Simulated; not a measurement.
# MoS₂: a line through a two-coordinate scan

One line of a two-coordinate grid on MoS₂ (R-3m, No. 166; 9 atoms in the cell): slide along a1 + a2 (5.429 Å) is varied, at opening across the cut = 0.35 Å.

The COD entry's cell or inner coordinates are ideal or old and differ from later refinements, so a difference from it is no clean test against experiment.

Method: DFT PBE+D3(BJ), scalar-relativistic, plane waves, PAW.

16 further runs of the same task are left out: 16 set aside as unsound or not needed.

## 1. The system as given

It takes space group R-3m (No. 166, trigonal). Conventional cell: a = 3.134 Å, b = 3.134 Å, c = 17.864 Å, α = 90.00°, β = 90.00°, γ = 120.00°. Around Mo (site symmetry -3m) lie 6 S at 2.42 Å. S (site symmetry 3m) has 3 Mo at 2.42 Å as nearest neighbours.

As a file:

```xyz
3
Lattice="1.5671 0.9048 5.9545 -1.5671 0.9048 5.9545 0.0000 -1.8095 5.9545" Properties=species:S:1:pos:R:3 pbc="T T T"
Mo    0.0000    0.0000    0.0000
S     0.0000    0.0000   13.5116
S     0.0000    0.0000    4.3520
```

It is the result of an earlier relaxation at this level (volume 16.89 Å³/atom; gap on the mesh: none (metal)).

## 2. The scan

Rigid slide and opening across a plane, one cut a cell; the plane is (0 0 1) of the conventional cell, and the faces at the cut hold S and S.

The axes are (1) slide along a1 + a2 (5.429 Å): 8 values from 0.000 to 0.875, periodic; (2) opening across the cut: 6 values from −0.25 to 2.80 Å.

Nothing else is relaxed (rigid halves). Energies count from the perfect crystal. Points are written as (first, second).

## 3. Point (0.000, 0.35 Å)

input.yaml

```yaml
crystal:
  lattice:
    - [-3.1342106946, 0.0, 0.0]
    - [-1.5671053473, -2.7143060823, 0.0]
    - [0.0, 0.0, 18.2135570258]
  atoms:
    - { symbol: Mo, position: [0.6666666667, 0.6666666667, 0.1634802705] }
    - { symbol: Mo, position: [1.0, 0.0, 0.8173359672] }
    - { symbol: Mo, position: [0.3333333333, 0.3333333333, 0.4904081189] }
    - { symbol: S, position: [0.6666666667, 0.6666666667, 0.9053210343] }
    - { symbol: S, position: [0.0, 1.0, 0.578393186] }
    - { symbol: S, position: [0.3333333333, 0.3333333333, 0.2514653376] }
    - { symbol: S, position: [0.6666666667, 0.6666666667, 0.4024230518] }
    - { symbol: S, position: [1.0, 0.0, 0.0754952035] }
    - { symbol: S, position: [0.3333333333, 0.3333333333, 0.7293509001] }
basis:
  ecutwfc: 420
kpoints:
  mp_grid: { grid: [14, 14, 3] }
hamiltonian:
  xc: pbe
  dispersion: d3bj
scf:
  occupations: { method: gaussian, width: 0.15 }
output:
  forces: true
  stress: true
  eigenvalues: true
```

On the command line:

```
dft run input.yaml --threads 4 --pin off --max-ram 8192MiB --backend cpu --events-out ev --progress --plain --runs-dir out
```

What it wrote (excerpt; [...] marks lines left out):

```text
Warning: RAYON_NUM_THREADS=4 ignored (pool sized by the plan → 4); use --threads N
[...]
Pseudopotentials: kind: paw
Pseudopotential: Mo, paw, valence charge 14, recommended cutoff 420 eV (normal), Mo.paw
Pseudopotential: S, paw, valence charge 6, recommended cutoff 420 eV (normal), S.paw
Functional definition: PBE
[...]
Crystal: 9 atoms, lattice volume = 154.947 Å³
Basis set: ecut = 420 eV, 3001 PW (Γ), exchange–correlation on 48×48×250 points (8 copies of the dense FFT grid, shifted against one another)
Bands: 48, of which v1, the nominal top of the filled ones, is band 39 counted from 1 (38 counted from 0)
Symmetry: 12 space group operations
Space group: P-3m1 (ITA 164), of the structure as read, at distance tolerance 5.4e-5 Å
k-points: 64 of 588
[...]
SCF iter   1: F=—  HF=-20289.787007 eV  |F-HF|=—  |Δ(HF+E_count)|=         —  Δρ=5.03e-3  dr2=8.77e-2  ethr=1.77e-3  ⟨swp⟩=6.2  Hψ=11700  notcnv=0
[...]
SCF iter   7: F=-20289.778928 eV  HF=-20289.778928 eV  |F-HF|=1.26e-8  |Δ(HF+E_count)|=   5.08e-7  Δρ=3.27e-6  dr2=2.69e-8  ethr=1.28e-10  ⟨swp⟩=9.4  Hψ=13485  notcnv=0
[...]
SCF converged after 7 iterations
Free energy (F): -20289.778928 eV
[...]
E sigma→0 (E₀):  -20289.764874 eV
Entropy (-TS):   -0.028108 eV (-3.123 meV/atom)
Fermi energy:    11.667112 eV
[...]
--- Forces (eV/Å), atoms counted from 1 ---
  atom   1  Mo     0.00000000    -0.00000000    -0.03670228
  atom   2  Mo    -0.00000000     0.00000000     0.03670228
  atom   3  Mo     0.00000000     0.00000000     0.00000000
  atom   4  S      0.00000000     0.00000000     0.11102229
  atom   5  S     -0.00000000     0.00000000     0.00157365
  atom   6  S      0.00000000     0.00000000     0.01477268
  atom   7  S      0.00000000    -0.00000000    -0.00157365
  atom   8  S     -0.00000000    -0.00000000    -0.11102229
[...]
--- Stress (GPa, compression-positive) ---
        0.006073      -0.000000      -0.000000
        0.000000       0.006073      -0.000000
        0.000000      -0.000000      -0.444335
  P = ⅓ Tr σ = -0.1441 GPa (-1.441 kbar)
--- Band table (eV; the first three rows and the last of 64) ---
[...]
```

Wall time 7.6 s (4 threads of Intel Xeon at 2.70GHz, shared host); peak memory 0.74 GiB.

Energy on the map's scale: 3.2 meV/Å².

## 4. Grid point (0.125, 0.35 Å)

input.yaml

```yaml
crystal:
  lattice:
    - [-3.1342106946, 0.0, 0.0]
    - [-1.5671053473, -2.7143060823, 0.0]
    - [-0.5876645052, -0.3392882603, 18.2135570258]
  atoms:
    - { symbol: Mo, position: [0.6462316328, 0.6462316328, 0.1634802705] }
    - { symbol: Mo, position: [0.8978330041, -0.1021669959, 0.8173359672] }
    - { symbol: Mo, position: [0.2720323185, 0.2720323185, 0.4904081189] }
    - { symbol: S, position: [0.5535015374, 0.5535015374, 0.9053210343] }
    - { symbol: S, position: [-0.0722991482, 0.9277008518, 0.578393186] }
    - { symbol: S, position: [0.3019001661, 0.3019001661, 0.2514653376] }
    - { symbol: S, position: [0.6163637852, 0.6163637852, 0.4024230518] }
    - { symbol: S, position: [0.9905630996, -0.0094369004, 0.0754952035] }
    - { symbol: S, position: [0.2421644708, 0.2421644708, 0.7293509001] }
basis:
  ecutwfc: 420
kpoints:
  mp_grid: { grid: [14, 14, 3] }
hamiltonian:
  xc: pbe
  dispersion: d3bj
scf:
  occupations: { method: gaussian, width: 0.15 }
output:
  forces: true
  stress: true
  eigenvalues: true
  write_density: true
  write_potential: true
  elf: true
  volumetric_format: npy
```

On the command line:

```
dft run input.yaml --threads 4 --pin off --max-ram 8192MiB --backend cpu --events-out ev --progress --plain --runs-dir out
```

What it wrote (excerpt; [...] marks lines left out):

```text
Warning: RAYON_NUM_THREADS=4 ignored (pool sized by the plan → 4); use --threads N
[...]
[... 4 set-up lines as earlier in the session ...]
[...]
Crystal: 9 atoms, lattice volume = 154.947 Å³
Basis set: ecut = 420 eV, 3005 PW (Γ), exchange–correlation on 48×48×250 points (8 copies of the dense FFT grid, shifted against one another)
Bands: 48, of which v1, the nominal top of the filled ones, is band 39 counted from 1 (38 counted from 0)
Symmetry: 4 space group operations
Space group: C2/m (ITA 12), of the structure as read, at distance tolerance 5.4e-5 Å
k-points: 162 of 588
[...]
SCF iter   1: F=—  HF=-20289.772305 eV  |F-HF|=—  |Δ(HF+E_count)|=         —  Δρ=5.03e-3  dr2=8.62e-2  ethr=1.77e-3  ⟨swp⟩=6.1  Hψ=29591  notcnv=0
[...]
SCF converged after 8 iterations
Free energy (F): -20289.764278 eV
[...]
E sigma→0 (E₀):  -20289.749917 eV
Entropy (-TS):   -0.028722 eV (-3.191 meV/atom)
Fermi energy:    11.672703 eV
[...]
--- Forces (eV/Å), atoms counted from 1 ---
  atom   1  Mo     0.01815884     0.01048401    -0.05226865
  atom   2  Mo    -0.01815884    -0.01048401     0.05226865
  atom   3  Mo     0.00000000    -0.00000000     0.00000000
  atom   4  S     -0.00681816    -0.00393647     0.06362518
  atom   5  S     -0.00002073    -0.00001197     0.00188705
  atom   6  S     -0.00170211    -0.00098271     0.01969476
  atom   7  S      0.00002073     0.00001197    -0.00188705
  atom   8  S      0.00681816     0.00393647    -0.06362518
[...]
--- Stress (GPa, compression-positive) ---
        0.047443      -0.033710       0.120429
       -0.033710       0.086368       0.069530
        0.120429       0.069530      -0.355501
  P = ⅓ Tr σ = -0.0739 GPa (-0.739 kbar)
--- Band table (eV; the first three rows and the last of 162) ---
[...]
```

Wall time 24 s (4 threads of Intel Xeon at 2.70GHz, shared host); peak memory 1.1 GiB.

The maps below are laid out on this run's own conventional cell (a, b, c = 5.429, 3.134, 18.226 Å).

Density in a lattice plane of the grid's cell (edges 5.43 and 18.23 Å, at 0.000 of the third edge), which holds Mo and S.

Ten even steps from ' ' (0.02 e/Å³) to '@' (6.55 e/Å³):
```
        ..      
      ....      
::++..          
++@@..          
          ......
            ....
                
....            
....            
          **@@::
      ..  ..--  
    ..  ..      
                
                
          ..    
    ..==..      
    ++@@::      
....          ..
....          ..
                
```
Columns run along the first of these edges and rows up along the second, over one cell in 8 and 20 even steps from the bottom left corner. Atoms in the plane (fractional): Mo at (0.35, 0.16), Mo at (0.10, 0.82), Mo at (0.73, 0.49), S at (0.45, 0.91), S at (0.07, 0.58), S at (0.70, 0.25), S at (0.38, 0.40), S at (0.01, 0.08), S at (0.76, 0.73).

ELF in the same plane.

Ten even steps from '0' (0.02) to '9' (0.93):
```
00599700
21741701
57267411
76412352
31201828
20001989
45100130
87800006
76701125
33321745
11676362
02808411
00897000
00002996
00117417
11472774
42755123
38312018
79300019
63000003
```
Columns run along the first of these edges and rows up along the second, over one cell in 8 and 20 even steps from the bottom left corner. Atoms in the plane (fractional): Mo at (0.35, 0.16), Mo at (0.10, 0.82), Mo at (0.73, 0.49), S at (0.45, 0.91), S at (0.07, 0.58), S at (0.70, 0.25), S at (0.38, 0.40), S at (0.01, 0.08), S at (0.76, 0.73).

Both are smooth fields of the valence electrons: close to the nuclei they are not physical.

Maxima of ELF outside the ion cores: 0.95 beside S, off the lines to its neighbours, 0.9 Å from S; 0.94 in the shell around S, 0.8 Å from S; 0.85 on the S–Mo line, 0.8 Å from S.

That is 5.0 meV/Å² from the zero.

## 5. A run with other settings

input.yaml, as its differences from that of step 4:

```diff
@@ -20,3 +20,3 @@
 hamiltonian:
-  xc: pbe
+  xc: pbe96
   dispersion: d3bj
@@ -24,9 +24,6 @@
   occupations: { method: gaussian, width: 0.15 }
+  max_iter: 50
 output:
   forces: true
+  eigenvalues: true
   stress: true
-  eigenvalues: true
-  write_density: true
-  write_potential: true
-  elf: true
-  volumetric_format: npy
```

On the command line:

```
dft run input.yaml --threads 4 --pin off --max-ram 8192MiB --backend cpu --events-out ev --progress --plain --runs-dir out
```

What it wrote:

```text
Error: YAML parse error: error: line 21 column 7: hamiltonian.xc: unknown variant `pbe96`, expected one of `lda`, `lda-pw`, `pw92`, `pbe`, `pbesol`, `rpbe`, `revpbe`, `blyp`, `pbe0`, `revpbe0`, `b3lyp`, `b3lyp5`, `hse06`, `wpbeh`, `hiss`, `lc_wpbe`, `cam_b3lyp`, `hf`, `r2scan`, `r2scanh`, `r2scan0`, `r2scan50`
  --> <input>:21:7
   |
19 |   mp_grid: { grid: [14, 14, 3] }
20 | hamiltonian:
21 |   xc: pbe96
   |       ^ hamiltonian.xc: unknown variant `pbe96`, expected one of `lda`, `lda-pw`, `pw92`, `pbe`, `pbesol`, `rpbe`, `revpbe`, `blyp`, `pbe0`, `revpbe0`, `b3lyp`, `b3lyp5`, `hse06`, `wpbeh`, `hiss`, `lc_wpbe`, `cam_b3lyp`, `hf`, `r2scan`, `r2scanh`, `r2scan0`, `r2scan50`
22 |   dispersion: d3bj
23 | scf:
   |
```

Wall time 0.05 s (4 threads of Intel Xeon at 2.70GHz, shared host); peak memory 0.026 GiB.

## 6. Diagnosis

The run ended at the input check. Its message: «line 21 column 7: hamiltonian.xc: unknown variant `pbe96`, expected one of `lda`, `lda-pw`, `pw92`, `pbe`, `pbesol`, `rpbe`, `revpbe`, `blyp`, ...»

In the input, hamiltonian.xc is pbe96. The method's name matches nothing in the program's list.

Remedy: set hamiltonian.xc to pbe. Any name on the list would pass the check; a listed functional of a like name need not be the same functional.

## 7. Grid point (0.250, 0.35 Å)

input.yaml

```yaml
crystal:
  lattice:
    - [-3.1342106946, 0.0, 0.0]
    - [-1.5671053473, -2.7143060823, 0.0]
    - [-1.1753290105, -0.6785765206, 18.2135570258]
  atoms:
    - { symbol: Mo, position: [0.625796599, 0.625796599, 0.1634802705] }
    - { symbol: Mo, position: [0.7956660082, -0.2043339918, 0.8173359672] }
    - { symbol: Mo, position: [0.2107313036, 0.2107313036, 0.4904081189] }
    - { symbol: S, position: [0.4403364081, 0.4403364081, 0.9053210343] }
    - { symbol: S, position: [-0.1445982965, 0.8554017035, 0.578393186] }
    - { symbol: S, position: [0.2704669989, 0.2704669989, 0.2514653376] }
    - { symbol: S, position: [0.5660609037, 0.5660609037, 0.4024230518] }
    - { symbol: S, position: [0.9811261991, -0.0188738009, 0.0754952035] }
    - { symbol: S, position: [0.1509956083, 0.1509956083, 0.7293509001] }
basis:
  ecutwfc: 420
kpoints:
  mp_grid: { grid: [14, 14, 3] }
hamiltonian:
  xc: pbe
  dispersion: d3bj
scf:
  occupations: { method: gaussian, width: 0.15 }
output:
  forces: true
  stress: true
  eigenvalues: true
```

On the command line:

```
dft run input.yaml --threads 4 --pin off --max-ram 8192MiB --backend cpu --events-out ev --progress --plain --runs-dir out
```

What it wrote (excerpt; [...] marks lines left out):

```text
Warning: RAYON_NUM_THREADS=4 ignored (pool sized by the plan → 4); use --threads N
[...]
[... 4 set-up lines as earlier in the session ...]
[...]
Crystal: 9 atoms, lattice volume = 154.947 Å³
Basis set: ecut = 420 eV, 3001 PW (Γ), exchange–correlation on 48×48×250 points (8 copies of the dense FFT grid, shifted against one another)
Bands: 48, of which v1, the nominal top of the filled ones, is band 39 counted from 1 (38 counted from 0)
[... 2 set-up lines as earlier in the session ...]
k-points: 162 of 588
[...]
SCF iter   1: F=—  HF=-20289.765766 eV  |F-HF|=—  |Δ(HF+E_count)|=         —  Δρ=5.08e-3  dr2=8.85e-2  ethr=1.77e-3  ⟨swp⟩=6.2  Hψ=29646  notcnv=0
[...]
SCF converged after 8 iterations
Free energy (F): -20289.757493 eV
[...]
E sigma→0 (E₀):  -20289.742726 eV
Entropy (-TS):   -0.029532 eV (-3.281 meV/atom)
Fermi energy:    11.678473 eV
[...]
--- Forces (eV/Å), atoms counted from 1 ---
  atom   1  Mo     0.00148331     0.00085639    -0.07822506
  atom   2  Mo    -0.00148331    -0.00085639     0.07822506
  atom   3  Mo    -0.00000000    -0.00000000     0.00000000
  atom   4  S      0.00699025     0.00403582     0.03409620
  atom   5  S      0.00024423     0.00014101     0.00245288
  atom   6  S     -0.00013308    -0.00007683     0.02574636
  atom   7  S     -0.00024423    -0.00014101    -0.00245288
  atom   8  S     -0.00699025    -0.00403582    -0.03409620
[...]
--- Stress (GPa, compression-positive) ---
        0.124225      -0.049675      -0.015063
       -0.049675       0.181584      -0.008697
       -0.015063      -0.008697      -0.384063
  P = ⅓ Tr σ = -0.0261 GPa (-0.261 kbar)
--- Band table (eV; the first three rows and the last of 162) ---
[...]
```

Wall time 17 s (4 threads of Intel Xeon at 2.70GHz, shared host); peak memory 1.1 GiB.

That is 5.8 meV/Å² from the zero.

## 8. The run at (0.375, 0.35 Å)

input.yaml

```yaml
crystal:
  lattice:
    - [-3.1342106946, 0.0, 0.0]
    - [-1.5671053473, -2.7143060823, 0.0]
    - [-1.7629935157, -1.0178647809, 18.2135570258]
  atoms:
    - { symbol: Mo, position: [0.6053615652, 0.6053615652, 0.1634802705] }
    - { symbol: Mo, position: [0.6934990123, -0.3065009877, 0.8173359672] }
    - { symbol: Mo, position: [0.1494302888, 0.1494302888, 0.4904081189] }
    - { symbol: S, position: [0.3271712788, 0.3271712788, 0.9053210343] }
    - { symbol: S, position: [-0.2168974447, 0.7831025553, 0.578393186] }
    - { symbol: S, position: [0.2390338317, 0.2390338317, 0.2514653376] }
    - { symbol: S, position: [0.5157580223, 0.5157580223, 0.4024230518] }
    - { symbol: S, position: [0.9716892987, -0.0283107013, 0.0754952035] }
    - { symbol: S, position: [0.0598267458, 0.0598267458, 0.7293509001] }
basis:
  ecutwfc: 420
kpoints:
  mp_grid: { grid: [14, 14, 3] }
hamiltonian:
  xc: pbe
  dispersion: d3bj
scf:
  occupations: { method: gaussian, width: 0.15 }
output:
  forces: true
  stress: true
  eigenvalues: true
```

On the command line:

```
dft run input.yaml --threads 4 --pin off --max-ram 8192MiB --backend cpu --events-out ev --progress --plain --runs-dir out
```

What it wrote (excerpt; [...] marks lines left out):

```text
[...]
SCF converged after 8 iterations
Free energy (F): -20289.758635 eV
[...]
E sigma→0 (E₀):  -20289.743797 eV
Entropy (-TS):   -0.029676 eV (-3.297 meV/atom)
Fermi energy:    11.679076 eV
[...]
--- Forces (eV/Å), atoms counted from 1 ---
  atom   1  Mo     0.00609609     0.00351958    -0.08292021
  atom   2  Mo    -0.00609609    -0.00351958     0.08292021
  atom   3  Mo     0.00000000     0.00000000     0.00000000
  atom   4  S     -0.01067692    -0.00616432     0.03557019
  atom   5  S     -0.00023270    -0.00013435     0.00259085
  atom   6  S     -0.00060246    -0.00034783     0.02661006
  atom   7  S      0.00023270     0.00013435    -0.00259085
  atom   8  S      0.01067692     0.00616432    -0.03557019
[...]
--- Stress (GPa, compression-positive) ---
        0.187093       0.037030       0.068038
        0.037030       0.144335       0.039282
        0.068039       0.039282      -0.412983
  P = ⅓ Tr σ = -0.0272 GPa (-0.272 kbar)
--- Band table (eV; the first three rows and the last of 162) ---
[...]
```

Run time: 18 s. Hardware: 4 threads of Intel Xeon at 2.70GHz, shared host; peak memory 1.1 GiB.

On the map this point reads 5.6 meV/Å².

(Continued in part 2 of 2.)
